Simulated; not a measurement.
Run this with the DFT code, driven from Python and show what comes out.

`hull_mo3c2.py`
```python
from collections import Counter

import dft as az
from pymatgen.analysis.phase_diagram import PDEntry, PhaseDiagram
from pymatgen.core import Composition

FUNCTIONAL = "pbesol"
CUTOFF = 510
K_SPACING = 0.33
OCCUPATIONS = "gaussian"
WIDTH_EV = 0.05

PHASES = {
    "Mo3C2 P-3m1": (
        [[3.044109, 0.0, 0.0], [-1.522055, 2.636276, 0.0], [0.0, 0.0, 7.35794]],
        [
            ("Mo", [1 / 3, 2 / 3, 0.161457]),
            ("Mo", [2 / 3, 1 / 3, 0.838543]),
            ("Mo", [0.0, 0.0, 0.5]),
            ("C", [1 / 3, 2 / 3, 0.680835]),
            ("C", [2 / 3, 1 / 3, 0.319165]),
        ],
    ),
    "Mo2C P-3m1": (
        [[3.05605, 0.0, 0.0], [-1.528025, 2.646617, 0.0], [0.0, 0.0, 4.638957]],
        [
            ("Mo", [1 / 3, 2 / 3, 0.249768]),
            ("Mo", [2 / 3, 1 / 3, 0.750232]),
            ("C", [0.0, 0.0, 0.5]),
        ],
    ),
    "Mo": (
        [[-1.573415, 1.573415, 1.573415], [1.573415, -1.573415, 1.573415], [1.573415, 1.573415, -1.573415]],
        [
            ("Mo", [0.0, 0.0, 0.0]),
        ],
    ),
    "C": (
        [[1.228029, 0.709003, 3.347011], [-1.228029, 0.709003, 3.347011], [0.0, -1.418005, 3.347011]],
        [
            ("C", [0.836, 0.836, 0.836]),
            ("C", [0.164, 0.164, 0.164]),
        ],
    ),
}


def build(vectors, sites):
    crystal = az.Crystal(lattice=az.Lattice.of(vectors))
    for symbol, position in sites:
        crystal = crystal.atom(symbol, position)
    return crystal


def ground_state(name, crystal):
    calc = (
        crystal.calculation()
        .functional(FUNCTIONAL)
        .basis(CUTOFF)
        .kpoints(spacing=K_SPACING)
        .occupations(OCCUPATIONS, width=WIDTH_EV)
    )
    calc = calc.relax(force_tolerance=0.03, cell=True)
    return calc.run(threads=1)


def counts(outcome):
    return Counter(site.symbol for site in outcome.lattice.sites)

phases = {name: build(*cell) for name, cell in PHASES.items()}

done = {name: ground_state(name, crystal) for name, crystal in phases.items()}

entries = [PDEntry(Composition(dict(counts(o))), o.report["energy_sigma0_ev"], name=name) for name, o in done.items()]
diagram = PhaseDiagram(entries)
rows = [(e.name, e.composition.get_atomic_fraction("C"), diagram.get_form_energy_per_atom(e), diagram.get_e_above_hull(e)) for e in entries]
rows.sort(key=lambda row: row[1])
print("     phase        x(C)  E_form (eV/atom)  above hull (eV/atom)")
for row in rows:
    print(f"{str(row[0]):>10}  {row[1]:10.3f}  {row[2]:16.4f}  {row[3]:20.4f}")
print("on the hull of these phases:", ", ".join(row[0] for row in rows if row[3] < 1e-6))
```

```console
$ python hull_mo3c2.py
     phase        x(C)  E_form (eV/atom)  above hull (eV/atom)
        Mo       0.000            0.0000                0.0000
Mo2C P-3m1       0.333           -0.1112                0.0000
Mo3C2 P-3m1       0.400           -0.0590                0.0411
         C       1.000            0.0000                0.0000
on the hull of these phases: Mo, Mo2C P-3m1, C
```

The run is spin-unpolarised. The cells come from databases of deposited and of computed structures, and not all need be stable phases. Differences under about 40 meV an atom lie within the error of mesh and functional, so such verdicts may flip; only the cells listed enter the hull. Wall time of the script: 54 s on 1 thread of Arm Neoverse V1, on a shared host, peak memory 0.52 GiB.

(Lines on the test bed's own set-up are left out of the output.)
